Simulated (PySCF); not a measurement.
# Phosphorus: the same states on changed settings, part 2 of 2

Aim: see what changed settings do to total energies and their difference. The change: initial guess sap, at most 8 SCF cycles, unsound on purpose. A sound run of the same states serves as the yardstick.

PySCF 2.14.0; changed: initial guess sap, at most 8 SCF cycles, unsound on purpose. The scripts are equivalent inputs of a driver's runs. The steps go on from the part before.

### Step 3. Changed run, P²⁺, method by method

#### UHF

File input.py:

```python
from pyscf import gto, scf, dft, mp, cc
import basis_set_exchange as bse
mol = gto.M(atom="P 0 0 0", charge=2, spin=1, symmetry="D2h",
            basis=gto.basis.parse(bse.get_basis("Sapporo-DZP-2012", elements=["P"], fmt="nwchem", header=False)),
            nucmod="G")
mf = scf.UHF(mol).sfx2c1e()
mf.irrep_nelec = {'Ag': (3, 3), 'B1u': (1, 1), 'B2u': (2, 1), 'B3u': (1, 1)}
mf.init_guess = "sap"
mf.max_cycle = 8
mf.kernel()
```

Log:

```text
damping factor = 0
level_shift factor = 0
DIIS = <class 'pyscf.scf.diis.CDIIS'>
diis_start_cycle = 1
diis_space = 10
diis_damp = 0
SCF conv_tol = 1e-09
SCF conv_tol_grad = None
number electrons alpha = 7  beta = 6
irrep_nelec {'Ag': (3, 3), 'B1g': (0, 0), 'B2g': (0, 0), 'B3g': (0, 0), 'B1u': (1, 1), 'B2u': (2, 1), 'B3u': (1, 1)}
alpha HOMO (B2u) = -1.12526558118435  LUMO (B3u) = -1.12526558119377

WARN: HOMO -1.12526558118435 >= LUMO -1.12526558119377

cycle= 1 E= -340.333578912494  delta_E= -1.17  |g|= 0.208  |ddm|=  1.3
alpha HOMO (B2u) = -1.07887195839495  LUMO (B3u) = -0.682516261725455
  HOMO = -1.07887195839  LUMO = -0.682516261725  gap/eV = 10.78539
cycle= 2 E= -340.342717368286  delta_E= -0.00914  |g|= 0.0501  |ddm|= 0.148
alpha HOMO (B2u) = -1.0924866516916  LUMO (B3u) = -0.688214262633355
  HOMO = -1.09248665169  LUMO = -0.688214262633  gap/eV = 11.00081
cycle= 3 E= -340.343472127677  delta_E= -0.000755  |g|= 0.0122  |ddm|= 0.0276
alpha HOMO (B2u) = -1.09914920093714  LUMO (B3u) = -0.688706137758096
  HOMO = -1.09914920094  LUMO = -0.688706137758  gap/eV = 11.16872
cycle= 4 E= -340.343651353124  delta_E= -0.000179  |g|= 0.00209  |ddm|= 0.0187
alpha HOMO (B2u) = -1.0996783633103  LUMO (B3u) = -0.687945125822212
  HOMO = -1.09967836331  LUMO = -0.687945125822  gap/eV = 11.20383
cycle= 5 E= -340.343656619071  delta_E= -5.27e-06  |g|= 0.000125  |ddm|= 0.00361
alpha HOMO (B2u) = -1.09964524628685  LUMO (B3u) = -0.687851278780661
  HOMO = -1.09964524629  LUMO = -0.687851278781  gap/eV = 11.20548
cycle= 6 E= -340.343656634879  delta_E= -1.58e-08  |g|= 1.26e-05  |ddm|= 0.000334
alpha HOMO (B2u) = -1.09964364566141  LUMO (B3u) = -0.687846083625958
  HOMO = -1.09964364566  LUMO = -0.687846083626  gap/eV = 11.20558
cycle= 7 E= -340.343656635041  delta_E= -1.61e-10  |g|= 2.16e-06  |ddm|= 3.64e-05
converged SCF energy = -340.343656635041  <S^2> = 0.76324906  2S+1 = 2.0132055
```

Time after the integrals: 0.06 s (1 thread of Neoverse-V2, shared host).

Orbital energies by shell (radii are means over both spins):

```
shell  electrons  mean orbital energy (eV)  spread (eV)  rms radius (bohr)
 1s α          1                   -2207.1            0              0.120
 1s β          1                   -2206.8            0              0.120
 2s α          1                   -229.73            0              0.560
 2s β          1                   -229.48            0              0.560
 2p α          3                   -171.49        0.479              0.539
 2p β          3                   -171.00        0.615              0.539
 3s α          1                   -40.201            0               1.89
 3s β          1                   -37.257            0               1.89
 3p α          1                   -29.923            0               2.14
```

⟨S²⟩ = 0.763, ⟨L²⟩ = 2.04.

#### B3LYP

input.py, as changed from the run before:

```diff
@@ -5,3 +5,3 @@
             nucmod="G")
-mf = scf.UHF(mol).sfx2c1e()
+mf = dft.UKS(mol, xc="B3LYP").sfx2c1e()
 mf.irrep_nelec = {'Ag': (3, 3), 'B1u': (1, 1), 'B2u': (2, 1), 'B3u': (1, 1)}
```

Log:

```text
damping factor = 0
level_shift factor = 0
DIIS = <class 'pyscf.scf.diis.CDIIS'>
diis_start_cycle = 1
diis_space = 10
diis_damp = 0
SCF conv_tol = 1e-09
SCF conv_tol_grad = None
number electrons alpha = 7  beta = 6
irrep_nelec {'Ag': (3, 3), 'B1g': (0, 0), 'B2g': (0, 0), 'B3g': (0, 0), 'B1u': (1, 1), 'B2u': (2, 1), 'B3u': (1, 1)}
XC functionals = B3LYP
    P. J. Stephens, F. J. Devlin, C. F. Chabalowski, and M. J. Frisch.,  J. Phys. Chem. 98, 11623 (1994)
alpha HOMO (B2u) = -1.31869880048365  LUMO (B3u) = -1.31869880049194

WARN: HOMO -1.31869880048365 >= LUMO -1.31869880049194

cycle= 1 E= -340.855097088779  delta_E= -1.18  |g|= 0.344  |ddm|= 1.52
alpha HOMO (B2u) = -0.926889397283142  LUMO (B3u) = -0.8397566512749
  HOMO = -0.926889397283  LUMO = -0.839756651275  gap/eV = 2.37100
cycle= 2 E= -340.875781123489  delta_E= -0.0207  |g|= 0.145  |ddm|= 0.43
alpha HOMO (B2u) = -0.951115334733242  LUMO (B3u) = -0.861250226359662
  HOMO = -0.951115334733  LUMO = -0.86125022636  gap/eV = 2.44535
cycle= 3 E= -340.877394944686  delta_E= -0.00161  |g|= 0.00425  |ddm|= 0.042
alpha HOMO (B2u) = -0.956744454860617  LUMO (B3u) = -0.86537589237364
  HOMO = -0.956744454861  LUMO = -0.865375892374  gap/eV = 2.48627
cycle= 4 E= -340.877405758309  delta_E= -1.08e-05  |g|= 0.000592  |ddm|= 0.00555
alpha HOMO (B2u) = -0.95688654564556  LUMO (B3u) = -0.865153869718672
  HOMO = -0.956886545646  LUMO = -0.865153869719  gap/eV = 2.49617
cycle= 5 E= -340.8774061546  delta_E= -3.96e-07  |g|= 2.8e-05  |ddm|= 0.000908
alpha HOMO (B2u) = -0.956874549882826  LUMO (B3u) = -0.865126793882025
  HOMO = -0.956874549883  LUMO = -0.865126793882  gap/eV = 2.49658
cycle= 6 E= -340.877406155463  delta_E= -8.63e-10  |g|= 1.09e-06  |ddm|= 5.18e-05
converged SCF energy = -340.877406155463  <S^2> = 0.75384493  2S+1 = 2.0038412
```

Time after the integrals: 0.15 s (1 thread of Neoverse-V2, shared host).

#### M06-2X

input.py, as changed from the run before:

```diff
@@ -5,3 +5,3 @@
             nucmod="G")
-mf = dft.UKS(mol, xc="B3LYP").sfx2c1e()
+mf = dft.UKS(mol, xc="M062X").sfx2c1e()
 mf.irrep_nelec = {'Ag': (3, 3), 'B1u': (1, 1), 'B2u': (2, 1), 'B3u': (1, 1)}
```

Log:

```text
damping factor = 0
level_shift factor = 0
DIIS = <class 'pyscf.scf.diis.CDIIS'>
diis_start_cycle = 1
diis_space = 10
diis_damp = 0
SCF conv_tol = 1e-09
SCF conv_tol_grad = None
number electrons alpha = 7  beta = 6
irrep_nelec {'Ag': (3, 3), 'B1g': (0, 0), 'B2g': (0, 0), 'B3g': (0, 0), 'B1u': (1, 1), 'B2u': (2, 1), 'B3u': (1, 1)}
XC functionals = M062X
    Y. Zhao and D. G. Truhlar.,  Theor. Chem. Acc. 120, 215 (2008)
    Y. Zhao and D. G. Truhlar.,  Theor. Chem. Acc. 120, 215 (2008)
alpha HOMO (B2u) = -1.26218670831489  LUMO (B3u) = -1.26218670832341

WARN: HOMO -1.26218670831489 >= LUMO -1.26218670832341

cycle= 1 E= -340.825314351984  delta_E= -1.18  |g|= 0.293  |ddm|= 1.46
alpha HOMO (B2u) = -0.979047212872185  LUMO (B3u) = -0.782528500900312
  HOMO = -0.979047212872  LUMO = -0.7825285009  gap/eV = 5.34755
cycle= 2 E= -340.839778952292  delta_E= -0.0145  |g|= 0.0966  |ddm|= 0.314
alpha HOMO (B2u) = -0.997989555937712  LUMO (B3u) = -0.800101528632835
  HOMO = -0.997989555938  LUMO = -0.800101528633  gap/eV = 5.38481
cycle= 3 E= -340.840459548315  delta_E= -0.000681  |g|= 0.00435  |ddm|= 0.0192
alpha HOMO (B2u) = -1.00293105903276  LUMO (B3u) = -0.803948144329102
  HOMO = -1.00293105903  LUMO = -0.803948144329  gap/eV = 5.41460
cycle= 4 E= -340.840475869071  delta_E= -1.63e-05  |g|= 0.000972  |ddm|= 0.00511
alpha HOMO (B2u) = -1.00323479502458  LUMO (B3u) = -0.803784823398837
  HOMO = -1.00323479502  LUMO = -0.803784823399  gap/eV = 5.42731
cycle= 5 E= -340.840477041885  delta_E= -1.17e-06  |g|= 7.95e-05  |ddm|= 0.00153
alpha HOMO (B2u) = -1.00321990891417  LUMO (B3u) = -0.803722000898571
  HOMO = -1.00321990891  LUMO = -0.803722000899  gap/eV = 5.42861
cycle= 6 E= -340.840477049708  delta_E= -7.82e-09  |g|= 3.18e-06  |ddm|= 0.000148
alpha HOMO (B2u) = -1.00322015203162  LUMO (B3u) = -0.803720851140673
  HOMO = -1.00322015203  LUMO = -0.803720851141  gap/eV = 5.42865
cycle= 7 E= -340.840477049716  delta_E= -7.9e-12  |g|= 1.73e-07  |ddm|= 7.67e-06
converged SCF energy = -340.840477049716  <S^2> = 0.75306488  2S+1 = 2.0030625
```

It took 0.3 s on 1 thread of Neoverse-V2, shared host, the integrals not counted.

#### MP2 (valence)

input.py, as changed from the run before:

```diff
@@ -5,3 +5,3 @@
             nucmod="G")
-mf = dft.UKS(mol, xc="M062X").sfx2c1e()
+mf = scf.UHF(mol).sfx2c1e()
 mf.irrep_nelec = {'Ag': (3, 3), 'B1u': (1, 1), 'B2u': (2, 1), 'B3u': (1, 1)}
@@ -10 +10,2 @@
 mf.kernel()
+mp.UMP2(mf, frozen=5).kernel()
```

No log was kept for this step.

It took 0.01 s on 1 thread of Neoverse-V2, shared host, the integrals not counted.

With 3 electrons correlated, the MP2 correlation energy is -0.03736 hartree (-0.00233 same spin, -0.03503 opposite spin); the SCS form gives -0.04282. Largest pairs of shells: 3s-3s -0.0213, 3s-3p -0.0161, 3p-3p 0.0000.

#### CCSD(T) (valence)

input.py, as changed from the run before:

```diff
@@ -10,2 +10,3 @@
 mf.kernel()
-mp.UMP2(mf, frozen=5).kernel()
+mycc = cc.CCSD(mf, frozen=5).run()
+mycc.ccsd_t()
```

Log:

```text
CC2 = 0
CCSD nocc = (np.int64(2), np.int64(1)), nmo = (22, 22)
frozen orbitals [[0, 1, 2, 3, 4], [0, 1, 2, 3, 4]]
max_cycle = 100
direct = 0
conv_tol = 1e-08
conv_tol_normt = 1e-06
diis_space = 8
diis_start_cycle = 0
Init t2, MP2 energy = -0.0373629701702239
Init E_corr(UCCSD) = -0.0373629701737588
cycle = 1  E_corr(UCCSD) = -0.0498221035438598  dE = -0.0124591334  norm(t1,t2) = 0.0548495
cycle = 2  E_corr(UCCSD) = -0.0543361371455737  dE = -0.0045140336  norm(t1,t2) = 0.0230936
cycle = 3  E_corr(UCCSD) = -0.0574726495612531  dE = -0.00313651242  norm(t1,t2) = 0.0104525
cycle = 4  E_corr(UCCSD) = -0.0574524678453491  dE = 2.01817159e-05  norm(t1,t2) = 0.00130962
cycle = 5  E_corr(UCCSD) = -0.0574796150059503  dE = -2.71471606e-05  norm(t1,t2) = 0.000157133
cycle = 6  E_corr(UCCSD) = -0.0574700472135184  dE = 9.56779243e-06  norm(t1,t2) = 3.13216e-05
cycle = 7  E_corr(UCCSD) = -0.0574751500950458  dE = -5.10288153e-06  norm(t1,t2) = 1.21729e-05
cycle = 8  E_corr(UCCSD) = -0.0574737973455803  dE = 1.35274947e-06  norm(t1,t2) = 3.86559e-06
cycle = 9  E_corr(UCCSD) = -0.0574738692159641  dE = -7.18703838e-08  norm(t1,t2) = 3.20104e-07
cycle = 10  E_corr(UCCSD) = -0.0574738826530342  dE = -1.34370701e-08  norm(t1,t2) = 5.34488e-08
cycle = 11  E_corr(UCCSD) = -0.0574738811063527  dE = 1.54668146e-09  norm(t1,t2) = 2.08402e-08
UCCSD converged
E(UCCSD) = -340.4011305161471  E_corr = -0.05747388110635269
UCCSD(T) correction = -0.000614158652264692
```

Time after the integrals: 0.12 s (1 thread of Neoverse-V2, shared host).

CCSD correlation -0.05747 hartree, triples -0.00061; total -340.401745. T1 = 0.011, largest double amplitude 0.110.

### Step 4. What moved

```
species             method  converged  energy less sound run (eV)
     P⁺                UHF        yes                     -0.0000
     P⁺              B3LYP        yes                     +0.0000
     P⁺             M06-2X        yes                     +0.0000
     P⁺      MP2 (valence)        yes                     +0.0000
     P⁺  CCSD(T) (valence)        yes                     -0.0000
    P²⁺                UHF        yes                     +0.0000
    P²⁺              B3LYP        yes                     +0.0000
    P²⁺             M06-2X        yes                     +0.0000
    P²⁺      MP2 (valence)        yes                     -0.0000
    P²⁺  CCSD(T) (valence)        yes                     -0.0000
```

Ionisation energy of P⁺:

```
 method  sound run (eV)  changed run (eV)  shift (eV)
    UHF          19.200            19.200      +0.000
  B3LYP          19.772            19.772      -0.000
 M06-2X          19.630            19.630      +0.000
    MP2          19.542            19.542      -0.000
SCS-MP2          19.467            19.467      -0.000
   CCSD          19.601            19.601      +0.000
CCSD(T)          19.612            19.612      +0.000
```

### Step 5. What came out

The summary covers parts 1 to 2.

| quantity | value |
| --- | --- |
| change | initial guess sap, at most 8 SCF cycles |
| runs converged | 10 of 10 |
| largest shift of a converged total energy | 0.000 eV |
| largest shift of the ionisation energy | -0.000 eV (MP2) |

The difference hardly moves. 
